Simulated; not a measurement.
Molecular dynamics of Na3B4H16, charge -1

Input file:

```yaml
accuracy: low
crystal:
  lattice:
    - [-4.4055, -4.4055, 0.0]
    - [4.4055, -4.4055, 0.0]
    - [0.0, 0.0, 5.872082]
  atoms:
    - { symbol: Na, position: [0.48527541, 0.48600776, -0.01772361] }
    - { symbol: B, position: [-0.02344254, 0.46214181, -0.01520504] }
    - { symbol: B, position: [0.49019133, 0.40502847, 0.46123289] }
    - { symbol: H, position: [0.09532498, 0.37402768, 0.83967199] }
    - { symbol: H, position: [0.59916496, 0.31279092, 0.32041126] }
    - { symbol: H, position: [0.78690256, 0.49473351, 0.88650407] }
    - { symbol: H, position: [0.60480781, 0.54483301, 0.54330255] }
    - { symbol: H, position: [0.94131192, 0.35946296, 0.16715089] }
    - { symbol: H, position: [0.89252296, 0.86290898, 0.33762185] }
    - { symbol: H, position: [0.06459726, 0.63099078, 0.05807085] }
    - { symbol: H, position: [0.17138646, 0.03018692, 0.45055034] }
    - { symbol: Na, position: [0.54287921, -0.05014226, 0.37016525] }
    - { symbol: Na, position: [0.00828944, 0.05764379, -0.02436359] }
    - { symbol: B, position: [0.4980368, -0.02353502, -0.07299166] }
    - { symbol: B, position: [-0.00695076, -0.0314122, 0.50493175] }
    - { symbol: H, position: [0.47431339, 0.91535244, 0.73513618] }
    - { symbol: H, position: [0.00801655, 0.80285125, 0.61202461] }
    - { symbol: H, position: [0.40454038, 0.14941113, 0.96475268] }
    - { symbol: H, position: [0.88877454, 0.11142599, 0.60518199] }
    - { symbol: H, position: [0.39012379, 0.85020639, 0.04984329] }
    - { symbol: H, position: [0.42724346, 0.29535172, 0.61586624] }
    - { symbol: H, position: [0.69445182, -0.01505504, -0.05109494] }
    - { symbol: H, position: [0.31753423, 0.45601453, 0.3553067] }
total_charge: -1
basis:
  ecutwfc: 420.0
kpoints:
  mp_grid: { grid: [2, 2, 2] }
hamiltonian:
  xc: pbesol
scf:
  occupations: { method: fermi_dirac, width: 0.05 }
  lower_state_search: "off"
md:
  timestep: 0.5
  n_steps: 400
  ensemble: nvt_langevin
  temperature: 650.0
  initial_velocities: maxwell_boltzmann
  seed: 955579
  friction: 0.01
```

Run as:

```bash
$ dft run input.yaml --threads 1 --pin off --max-ram 3072MiB --backend cpu --events-out ev --progress --plain --runs-dir out
```

It goes on from the last frame of an earlier run, with new velocities.

Output, in part (step lines):

```
md step     0: t =     0.00 fs  T =   621.7 K  F+E_penalty+E_count = -5291.59623149 eV  E_kin = 1.848418 eV  (8 SCF iters)
md step     1: t =     0.50 fs  T =   600.5 K  F+E_penalty+E_count = -5291.55137656 eV  E_kin = 1.785369 eV  (6 SCF iters)
md step     2: t =     1.00 fs  T =   584.7 K  F+E_penalty+E_count = -5291.49877911 eV  E_kin = 1.738325 eV  (6 SCF iters)
md step     3: t =     1.50 fs  T =   584.5 K  F+E_penalty+E_count = -5291.44729789 eV  E_kin = 1.737714 eV  (6 SCF iters)
md step     4: t =     2.00 fs  T =   588.7 K  F+E_penalty+E_count = -5291.40441082 eV  E_kin = 1.750113 eV  (6 SCF iters)
md step     5: t =     2.50 fs  T =   597.0 K  F+E_penalty+E_count = -5291.37224028 eV  E_kin = 1.774769 eV  (4 SCF iters)
md step     6: t =     3.00 fs  T =   589.1 K  F+E_penalty+E_count = -5291.34999435 eV  E_kin = 1.751424 eV  (4 SCF iters)
md step     7: t =     3.50 fs  T =   595.7 K  F+E_penalty+E_count = -5291.34301986 eV  E_kin = 1.771019 eV  (4 SCF iters)
[... lines left out ...]
md step   400: t =   200.00 fs  T =   557.3 K  F+E_penalty+E_count = -5291.07330341 eV  E_kin = 1.656980 eV  (6 SCF iters)
```

The steps, from the saved trajectory:

| time (fs) | T (K) | potential energy less start (eV) |
| --- | --- | --- |
| 0.0 | 622 | 0.000 |
| 6.5 | 662 | 0.096 |
| 13.0 | 706 | -0.066 |
| 19.5 | 684 | 0.047 |
| 26.0 | 717 | -0.191 |
| 32.5 | 559 | 0.136 |
| 39.0 | 436 | 0.310 |
| 45.5 | 437 | 0.250 |
| 52.0 | 431 | 0.572 |
| 58.5 | 535 | 0.330 |
| 65.0 | 500 | 0.279 |
| 71.5 | 565 | 0.322 |
| 78.0 | 555 | 0.359 |
| 84.5 | 706 | -0.075 |
| 91.0 | 633 | 0.425 |
| 97.5 | 667 | 0.104 |
| 104.0 | 492 | 0.731 |
| 110.5 | 606 | 0.503 |
| 117.0 | 467 | 0.832 |
| 123.5 | 532 | 0.379 |
| 130.0 | 544 | 0.338 |
| 136.5 | 648 | 0.228 |
| 143.0 | 689 | 0.182 |
| 149.5 | 550 | 0.336 |
| 156.0 | 451 | 0.525 |
| 162.5 | 531 | 0.333 |
| 169.0 | 539 | 0.481 |
| 175.5 | 561 | 0.221 |
| 182.0 | 604 | 0.067 |
| 188.5 | 622 | 0.304 |
| 195.0 | 745 | 0.032 |

The run went to its last step. The mean temperature of the second half is 13 % below the set value. A run of 0.2 ps of so small a system gives no equilibrium averages. Limits of this set-up: coarse k mesh, low accuracy level, charged cell in a uniform background, uncorrected.

Mean squared displacements from the first frame to the last, about the centre of mass: Na 0.16 Å², B 0.22 Å², H 2.69 Å².

Last frame:

```xyz
23
Lattice="-4.4055 -4.4055 0.0000 4.4055 -4.4055 0.0000 0.0000 0.0000 5.8721" Properties=species:S:1:pos:R:3
Na -0.081 -4.128 -0.230
B 2.224 -1.548 -0.304
B -0.045 -4.310 2.726
H 1.619 -0.865 4.598
H -0.279 -3.174 3.089
H -1.004 -6.125 5.354
H 0.827 -4.160 1.940
H -2.448 -5.265 0.707
H 0.865 -8.576 3.059
H 1.586 -2.629 0.057
H -0.892 -0.672 3.001
Na -3.090 -2.263 2.712
Na 0.080 0.079 -0.014
B -2.330 -1.718 -0.114
B -0.319 0.468 2.730
H 0.962 -6.029 6.022
H 3.719 -3.310 1.806
H -2.523 -2.297 4.703
H -5.123 -3.084 3.529
H 2.659 -5.210 -0.546
H -1.129 -4.803 2.354
H -1.494 -2.322 0.551
H 0.158 -5.004 3.726
```

Run time: 17 min on 1 thread of Arm Neoverse V1, with other jobs on the host, peak memory 0.48 GiB.
